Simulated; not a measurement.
# GeH₈OSi₂: single points with varied inputs, part 2 of 2

Gaussian basis; the settings change from run to run.

**6. r2SCANh/cc-pVDZ**

Set apart from the defaults: charge +1, multiplicity 2, D3(BJ) dispersion, the search for lower states set to light.

File in.yaml:

```yaml
crystal:
  periodic: [false, false, false]
  atoms:
    - {symbol: O, position_ang: [-1.624463, 1.395423, -0.204011]}
    - {symbol: Ge, position_ang: [0.003233, 0.714583, 0.146803]}
    - {symbol: Si, position_ang: [-0.368119, -0.790432, 1.954952]}
    - {symbol: Si, position_ang: [0.865820, -0.332731, -1.823893]}
    - {symbol: H, position_ang: [-1.592401, 2.090046, -0.865655]}
    - {symbol: H, position_ang: [0.942310, 1.873927, 0.567754]}
    - {symbol: H, position_ang: [0.932052, -1.408244, 2.330864]}
    - {symbol: H, position_ang: [-1.306022, -1.861223, 1.530093]}
    - {symbol: H, position_ang: [-0.927194, -0.074015, 3.130045]}
    - {symbol: H, position_ang: [0.867370, 0.633804, -2.955972]}
    - {symbol: H, position_ang: [0.024503, -1.501428, -2.192038]}
    - {symbol: H, position_ang: [2.259913, -0.794513, -1.584942]}
basis:
  gaussian: {orbitals: cc-pVDZ}
total_charge: 1
magnetization: {spin_polarized: true, initial_magnetization: 1}
hamiltonian: {xc: {name: r2SCANh}, dispersion: d3bj}
scf: {lower_state_search: light}
output: {forces: true}
```

Launch:

```bash
dft run in.yaml --threads 4 --pin off --events-out ev --progress --plain --max-ram 10444MiB
```

The program printed, shortened:

```text
Warning: the engine holds no damping parameters fitted to this dispersion correction and functional, so the run takes those fitted to r2scanh beside the three-body term, which d3bj leaves out (hamiltonian.dispersion, under Limitations)
Functional definition: r2SCANh
  name "r2SCANh"
  cite "Bursch, Neugebauer, Ehlert & Grimme, J. Chem. Phys. 156, 134105 (2022) doi:10.1063/5.0086040"
  cite "Furness, Kaplan, Ning, Perdew & Sun, J. Phys. Chem. Lett. 11, 8208 (2020) doi:10.1021/acs.jpclett.0c02405"
  cite "Furness, Kaplan, Ning, Perdew & Sun, J. Phys. Chem. Lett. 11, 9248 (2020) doi:10.1021/acs.jpclett.0c03077"
  parent r2scan
[...]
1164 factors; integrals over basis functions are off by at most 1.1e-3 eV
[...]
mean field -74437.74821457 eV, -2735.5367911676 hartree, gradient 2.1e-5 eV, S^2 0.756717; 3 other end points of the search recorded, 0 dependent functions left out
[...]
reference -74437.74822810 eV, -2735.5367916649 hartree; 38, 37 occupied and 79, 80 virtual orbitals, 1164 factors
[...]
Atom 1 at     0.003233     0.714583     0.146803 Å, force    -0.292199     1.426818     1.440158 eV/Å
Atom 2 at    -0.368119    -0.790432     1.954952 Å, force    -0.178025    -1.435038     0.730592 eV/Å
Atom 3 at     0.865820    -0.332731    -1.823893 Å, force     0.591361    -1.329353    -1.868925 eV/Å
Atom 4 at    -1.592401     2.090046    -0.865655 Å, force    -0.191574     0.944540    -0.159471 eV/Å
Atom 5 at     0.942310     1.873927     0.567754 Å, force    -0.000156    -0.010522    -0.465214 eV/Å
Atom 6 at     0.932052    -1.408244     2.330864 Å, force     0.203767     0.166828    -0.227359 eV/Å
Atom 7 at    -1.306022    -1.861223     1.530093 Å, force    -0.058210     0.074278    -0.242572 eV/Å
Atom 8 at    -0.927194    -0.074015     3.130045 Å, force    -0.041233     0.529430    -0.156359 eV/Å
Atom 9 at     0.867370     0.633804    -2.955972 Å, force    -0.217346     0.467068     0.294666 eV/Å
Atom 10 at     0.024503    -1.501428    -2.192038 Å, force    -0.273818     0.045028     0.322422 eV/Å
Atom 11 at     2.259913    -0.794513    -1.584942 Å, force     0.028628     0.190026     0.555005 eV/Å
Dipole moment:     0.273111     0.028658    -0.333192 e Å
```

It took 7 s on 4 threads of Intel Xeon at 2.60GHz, shared host.

Largest force 2.368 eV/Å, ⟨S²⟩ 0.757.

**7. RPA/def2-TZVPP**

Options: multiplicity 3, relativity set to none, the search for lower states set to off.

in.yaml: that of step 6 with these lines changed.

```diff
@@ -16,7 +16,6 @@
 basis:
-  gaussian: {orbitals: cc-pVDZ}
-total_charge: 1
-magnetization: {spin_polarized: true, initial_magnetization: 1}
-hamiltonian: {xc: {name: r2SCANh}, dispersion: d3bj}
-scf: {lower_state_search: light}
-output: {forces: true}
+  gaussian: {orbitals: def2-TZVPP}
+magnetization: {spin_polarized: true, initial_magnetization: 2}
+hamiltonian: {xc: {name: HF}, pseudopotentials: {relativity: none}}
+correlation: {method: rpa}
+scf: {lower_state_search: off}
```

Launched as before.

The program printed, shortened:

```text
Functional definition: HF
  name "HF"
  cite "Fock, Z. Phys. 61, 126 (1930) doi:10.1007/BF01340294"
  parent pbe
[...]
1613 factors; integrals over basis functions are off by at most 7.4e-4 eV
[...]
mean field -74358.51960320 eV, -2732.6251934026 hartree, gradient 2.0e-6 eV, S^2 2.025538; 0 other end points of the search recorded, 0 dependent functions left out
20 core orbitals not correlated: weight in the atoms' cores, before any rotation towards them, 1.000 or more for the frozen orbitals, at most 0.000 for the correlated occupied ones
reference -74358.51960320 eV, -2732.6251934026 hartree; 19, 17 occupied and 236, 238 virtual orbitals, 1613 factors
Total energy: -74383.89900936 eV, -2733.5578693765 hartree
Checks for a lower state left out: stability, starts, cluster_reference, orbital_swaps, neighbouring_geometries, increment
```

Run time: 8 s. Hardware: 4 threads of Intel Xeon at 2.60GHz, shared host; peak memory 0.88 GiB.

⟨S²⟩ 2.026.

**8. PBE/def2-TZVPD**

in.yaml: that of step 7 with these lines changed.

```diff
@@ -16,6 +16,3 @@
 basis:
-  gaussian: {orbitals: def2-TZVPP}
-magnetization: {spin_polarized: true, initial_magnetization: 2}
-hamiltonian: {xc: {name: HF}, pseudopotentials: {relativity: none}}
-correlation: {method: rpa}
-scf: {lower_state_search: off}
+  gaussian: {orbitals: def2-TZVPD}
+hamiltonian: {xc: {name: PBE}}
```

Same command.

The program printed:

```text
Functional definition: PBE
  name "PBE"
  cite "Perdew, Burke & Ernzerhof, Phys. Rev. Lett. 77, 3865 (1996) doi:10.1103/PhysRevLett.77.3865"
  parent pbe
  parameter kappa = 0.804
  parameter beta = 0.06672455060314922
  exchange = pbe_x(kappa = kappa, mu = beta*pi^2/3)
  correlation = pbe_c(beta = beta)
1515 factors; their error is unknown
mean field evaluation 1: about -74425.6208 eV, gradient 6.9e1 eV
mean field evaluation 2: about -74358.3436 eV, gradient 1.8e2 eV
mean field evaluation 4: about -74433.1012 eV, gradient 1.7e1 eV
mean field evaluation 8: about -74433.5426 eV, gradient 3.4e-1 eV
mean field evaluation 16: about -74433.5240 eV, gradient 2.1e-4 eV
mean field -74433.52395190 eV, -2735.3815523777 hartree, gradient 3.7e-5 eV, S^2 0.000000; 0 other end points of the search recorded, 0 dependent functions left out
reference -74433.52401677 eV, -2735.3815547615 hartree; 38, 38 occupied and 214, 214 virtual orbitals, 1515 factors
Total energy: -74433.52401677 eV, -2735.3815547615 hartree
```

It took 2.1 s on 4 threads of Intel Xeon at 2.60GHz, shared host.

**9. wB97M-V/cc-pVDZ**

in.yaml: that of step 8 with these lines changed.

```diff
@@ -16,3 +16,4 @@
 basis:
-  gaussian: {orbitals: def2-TZVPD}
-hamiltonian: {xc: {name: PBE}}
+  gaussian: {orbitals: cc-pVDZ}
+hamiltonian: {xc: {name: wB97M-V}}
+output: {forces: true}
```

Same command.

The program printed, shortened:

```text
Functional definition: wB97M-V
  name "wB97M-V"
  cite "Mardirossian & Head-Gordon, J. Chem. Phys. 144, 214110 (2016) doi:10.1063/1.4952647"
  cite "Becke, J. Chem. Phys. 107, 8554 (1997) doi:10.1063/1.475007"
  cite "Vydrov & Van Voorhis, J. Chem. Phys. 133, 244103 (2010) doi:10.1063/1.3521275"
  # Of w^i u^j: cxij and so on, Table III.
[...]
  gx(w, u) = 1 - cx + cx01*u + cx10*w
  gss(w, u) = css00 + css04*u^4 + css10*w + css20*w^2 + css43*w^4*u^3
  gos(w, u) = cos00 + cos10*w + (cos20 + cos21*u)*w^2 + (cos60 + cos61*u)*w^6
[...]
      + integral(e_c_pw_mod_opposite_spin*gos(b97_w_opposite, b97_u_opposite)) + vv10(b, c)
1164 factors; integrals over basis functions are off by at most 1.1e-3 eV
389 factors; integrals over basis functions are off by at most 8.1e-6 eV
[...]
Atom 2 at    -0.368119    -0.790432     1.954952 Å, force     0.007685     0.092570    -0.102826 eV/Å
Atom 3 at     0.865820    -0.332731    -1.823893 Å, force    -0.038671     0.059732     0.122996 eV/Å
Atom 4 at    -1.592401     2.090046    -0.865655 Å, force     0.034232     0.251007    -0.256970 eV/Å
Atom 5 at     0.942310     1.873927     0.567754 Å, force     0.001754    -0.054485     0.000203 eV/Å
Atom 6 at     0.932052    -1.408244     2.330864 Å, force     0.076195    -0.035070     0.020845 eV/Å
Atom 7 at    -1.306022    -1.861223     1.530093 Å, force    -0.052936    -0.060843    -0.029637 eV/Å
Atom 8 at    -0.927194    -0.074015     3.130045 Å, force    -0.028242     0.047186     0.060934 eV/Å
Atom 9 at     0.867370     0.633804    -2.955972 Å, force     0.000209     0.058517    -0.063643 eV/Å
Atom 10 at     0.024503    -1.501428    -2.192038 Å, force    -0.052340    -0.070258    -0.022476 eV/Å
Atom 11 at     2.259913    -0.794513    -1.584942 Å, force     0.080316    -0.027911     0.011282 eV/Å
Dipole moment:     0.187165     0.088278    -0.113828 e Å
```

Wall time 6 s (4 threads of Intel Xeon at 2.60GHz, shared host).

Largest force 0.480 eV/Å, dipole 1.13 D.

**10. PBEsol/aug-pcseg-2**

Options: D4 dispersion, high accuracy.

in.yaml: that of step 9 with these lines changed.

```diff
@@ -16,4 +16,5 @@
 basis:
-  gaussian: {orbitals: cc-pVDZ}
-hamiltonian: {xc: {name: wB97M-V}}
+  gaussian: {orbitals: aug-pcseg-2}
+hamiltonian: {xc: {name: PBEsol}, dispersion: d4}
+accuracy: high
 output: {forces: true}
```

Same command.

The program printed, shortened:

```text
Functional definition: PBEsol
  name "PBEsol"
  cite "Perdew et al., Phys. Rev. Lett. 100, 136406 (2008) doi:10.1103/PhysRevLett.100.136406"
  cite "Perdew, Burke & Ernzerhof, Phys. Rev. Lett. 77, 3865 (1996) doi:10.1103/PhysRevLett.77.3865"
  parent pbesol
[...]
5877 factors; integrals over basis functions are off by at most 4.4e-9 eV
[...]
mean field -74357.55219185 eV, -2732.5896416913 hartree, gradient 7.5e-8 eV, S^2 0.000000; 0 other end points of the search recorded, 0 dependent functions left out
[...]
reference -74357.55220081 eV, -2732.5896420205 hartree; 38, 38 occupied and 351, 351 virtual orbitals, 5877 factors
Total energy: -74357.65013405 eV, -2732.5932410007 hartree
Atom 0 at    -1.624463     1.395423    -0.204011 Å, force    -0.265095    -0.323410     0.367744 eV/Å
Atom 1 at     0.003233     0.714583     0.146803 Å, force     0.162985    -0.192292    -0.003916 eV/Å
Atom 2 at    -0.368119    -0.790432     1.954952 Å, force     0.020061     0.135099    -0.157291 eV/Å
Atom 3 at     0.865820    -0.332731    -1.823893 Å, force    -0.077183     0.083804     0.172525 eV/Å
Atom 4 at    -1.592401     2.090046    -0.865655 Å, force     0.035553     0.406655    -0.395311 eV/Å
Atom 5 at     0.942310     1.873927     0.567754 Å, force     0.073710     0.088890     0.038595 eV/Å
Atom 6 at     0.932052    -1.408244     2.330864 Å, force     0.172220    -0.072401     0.040563 eV/Å
Atom 7 at    -1.306022    -1.861223     1.530093 Å, force    -0.125040    -0.141119    -0.058513 eV/Å
Atom 8 at    -0.927194    -0.074015     3.130045 Å, force    -0.075843     0.098414     0.160089 eV/Å
Atom 9 at     0.867370     0.633804    -2.955972 Å, force     0.001272     0.129660    -0.146793 eV/Å
Atom 10 at     0.024503    -1.501428    -2.192038 Å, force    -0.111204    -0.153350    -0.048622 eV/Å
Atom 11 at     2.259913    -0.794513    -1.584942 Å, force     0.188562    -0.059950     0.030931 eV/Å
Dipole moment:     0.198621     0.071580    -0.102450 e Å
```

It took 40 s on 4 threads of Intel Xeon at 2.60GHz, shared host; peak memory 5.1 GiB.

Largest force 0.568 eV/Å, dipole 1.13 D.

**11. The runs in one table**

```csv
level,charge,multiplicity,geometry,functions,energy (eV),time
wPBEh/cc-pVTZ-DK,0,1,shaken,253,-75059.520,9 s
SPW92/6-31G*,1,2,shaken,104,-74267.261,1.6 s
LC-wPBE/STO-3G,-1,2,relaxed,49,-73564.846,2.6 s
r2SCAN0/def2-mTZVP,0,1,relaxed,128,-74448.299,8 s
r2SCANh/cc-pVDZ,1,2,relaxed,117,-74437.837,7 s
RPA/def2-TZVPP,0,3,relaxed,275,-74383.899,8 s
PBE/def2-TZVPD,0,1,relaxed,252,-74433.524,2.1 s
wB97M-V/cc-pVDZ,0,1,relaxed,117,-74444.555,6 s
PBEsol/aug-pcseg-2,0,1,relaxed,389,-74357.650,40 s
```

**12. Results**

The summary covers parts 1 to 2.

| quantity | value |
| --- | --- |
| runs | 9 |
| quickest | SPW92/6-31G*, 1.6 s |
| slowest | PBEsol/aug-pcseg-2, 40 s |
| spread of total energies, same state and geometry | 90.6 eV |
| dipole, same state and geometry | 1.13 to 1.25 D |

PBEsol/aug-pcseg-2 took 25 times as long as SPW92/6-31G*. The jobs differ in tasks and options as well as level. At the PBE0-D4/def2-TZVP geometry and in the same state, runs without warnings or point charges leave forces up to 0.57 eV/Å (PBEsol/aug-pcseg-2), against 16.7 eV/Å where the atoms were moved. At that geometry and state the dipole changes by 11 % between the lowest and highest value.
